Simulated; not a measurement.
# CsLiMoO4: one candidate structure

Aim: relax CsLiMoO4 from this start, structure listed in a database for this formula (F-43m, No. 216), and see where it ends.

Program: an electronic-structure code. Level of theory: DFT PBE, scalar-relativistic, plane waves, PAW. These are calculated values, not measurements.

## (1) The starting structure

Symmetry: F-43m, No. 216, cubic system. The conventional cell has a = 8.392 Å, b = 8.392 Å, c = 8.392 Å, α = 90.00°, β = 90.00°, γ = 90.00°. Around Cs (site symmetry -43m) lie 12 O at 3.49 Å and 4 Li at 3.63 Å. Around Li (site symmetry -43m) lie 4 O at 1.87 Å. Mo (site symmetry -43m) is surrounded by 4 O at 1.76 Å. Around O (site symmetry 3m) lie 1 Mo at 1.76 Å and 1 Li at 1.87 Å.

Coordinates:

```xyz
7
Lattice="0.0000 4.1960 4.1960 4.1960 0.0000 4.1960 4.1960 4.1960 0.0000" Properties=species:S:1:pos:R:3 pbc="T T T"
Cs    6.2940    6.2940    6.2940
Li    4.1960    4.1960    4.1960
Mo    2.0980    2.0980    2.0980
O     3.1152    5.2768    5.2768
O     5.2768    5.2768    3.1152
O     5.2768    3.1152    5.2768
O     3.1152    3.1152    3.1152
```

## (2) Quick check of gap, pressure and forces

Input file input.yaml:

```yaml
crystal:
  lattice:
    - [0.0, 4.19603097, 4.19603097]
    - [4.19603097, 0.0, 4.19603097]
    - [4.19603097, 4.19603097, 0.0]
  atoms:
    - { symbol: Cs, position: [0.75, 0.75, 0.75] }
    - { symbol: Li, position: [0.5, 0.5, 0.5] }
    - { symbol: Mo, position: [0.25, 0.25, 0.25], spin: 1.0 }
    - { symbol: O, position: [0.88636748, 0.37121084, 0.37121084] }
    - { symbol: O, position: [0.37121084, 0.37121084, 0.88636748] }
    - { symbol: O, position: [0.37121084, 0.88636748, 0.37121084] }
    - { symbol: O, position: [0.37121084, 0.37121084, 0.37121084] }
basis:
  ecutwfc: 420
kpoints:
  mp_grid: { grid: [4, 4, 4] }
hamiltonian:
  xc: pbe
scf:
  occupations: { method: gaussian, width: 0.1 }
  lower_state_search: "off"
output:
  forces: true
  stress: true
  eigenvalues: true
  populations: true
magnetization:
  spin_polarized: true
```

On the command line:

```sh
$ dft run input.yaml --threads 1 --pin off --max-ram 2560MiB --backend cpu --events-out ev --progress --plain --runs-dir out
```

The program printed, cut to the lines that bear on the results:

```text
[...]
SCF converged after 15 iterations
Magnetization: 0.0000 μB (25.0000 up, 25.0000 down)
Absolute magnetization: 0.0000 μB (∫|ρ↑−ρ↓|, with the PAW one-centre terms)
Spin contamination: 0.0000 ħ² per cell (⟨S²⟩ above its minimum at these occupations)
[...]
Free energy (F): -13106.733288 eV
[...]
E sigma→0 (E₀):  -13106.733288 eV
Fermi energy:    4.345374 eV
[...]
--- Forces (eV/Å), atoms counted from 1 ---
  atom   1  Cs    -0.00000000     0.00000000     0.00000000
  atom   2  Li     0.00000000    -0.00000000     0.00000000
  atom   3  Mo     0.00000000     0.00000000    -0.00000000
  atom   4  O      0.23645483    -0.23645483    -0.23645483
  atom   5  O     -0.23645483    -0.23645483     0.23645483
  atom   6  O     -0.23645483     0.23645483    -0.23645483
  atom   7  O      0.23645483     0.23645483     0.23645483
[...]
--- Stress (GPa, compression-positive) ---
        2.455442      -0.000000      -0.000000
       -0.000000       2.455442       0.000000
       -0.000000       0.000000       2.455442
  P = ⅓ Tr σ = 2.4554 GPa (24.554 kbar)
--- Band table (eV; the first three rows and the last of 16) ---
[...]
--- Löwdin populations: 7 sites ---
  site symbol       q [e]    m [muB]
     0     Cs      8.0829    -0.0000
     1     Li      2.2994    -0.0000
     2     Mo     12.4045    -0.0000
     3      O      6.7243     0.0000
     4      O      6.7243     0.0000
     5      O      6.7243     0.0000
     6      O      6.7243     0.0000
  spilling = 0.006316 (of n_electrons = 50.000000)
```

Run time: 16 s. Hardware: 1 thread of Arm Neoverse V1, shared host; peak memory 0.4 GiB.

By site:

| atom | Löwdin electrons |
| --- | --- |
| Cs1 | 8.08 |
| Li2 | 2.30 |
| Mo3 | 12.40 |
| O4 | 6.72 |
| O5 | 6.72 |
| O6 | 6.72 |
| O7 | 6.72 |

The Löwdin counts miss 0.32 of the 50 electrons, which the atomic orbitals do not span, so they are no charges.

The probe gives pressure 2.5 GPa, largest force 0.41 eV/Å, gap on this mesh 4.51 eV. The gap decides the next run's mesh: 6×6×6 points and a smearing of 0.02 eV.

(Part 1 of 2 ends here.)
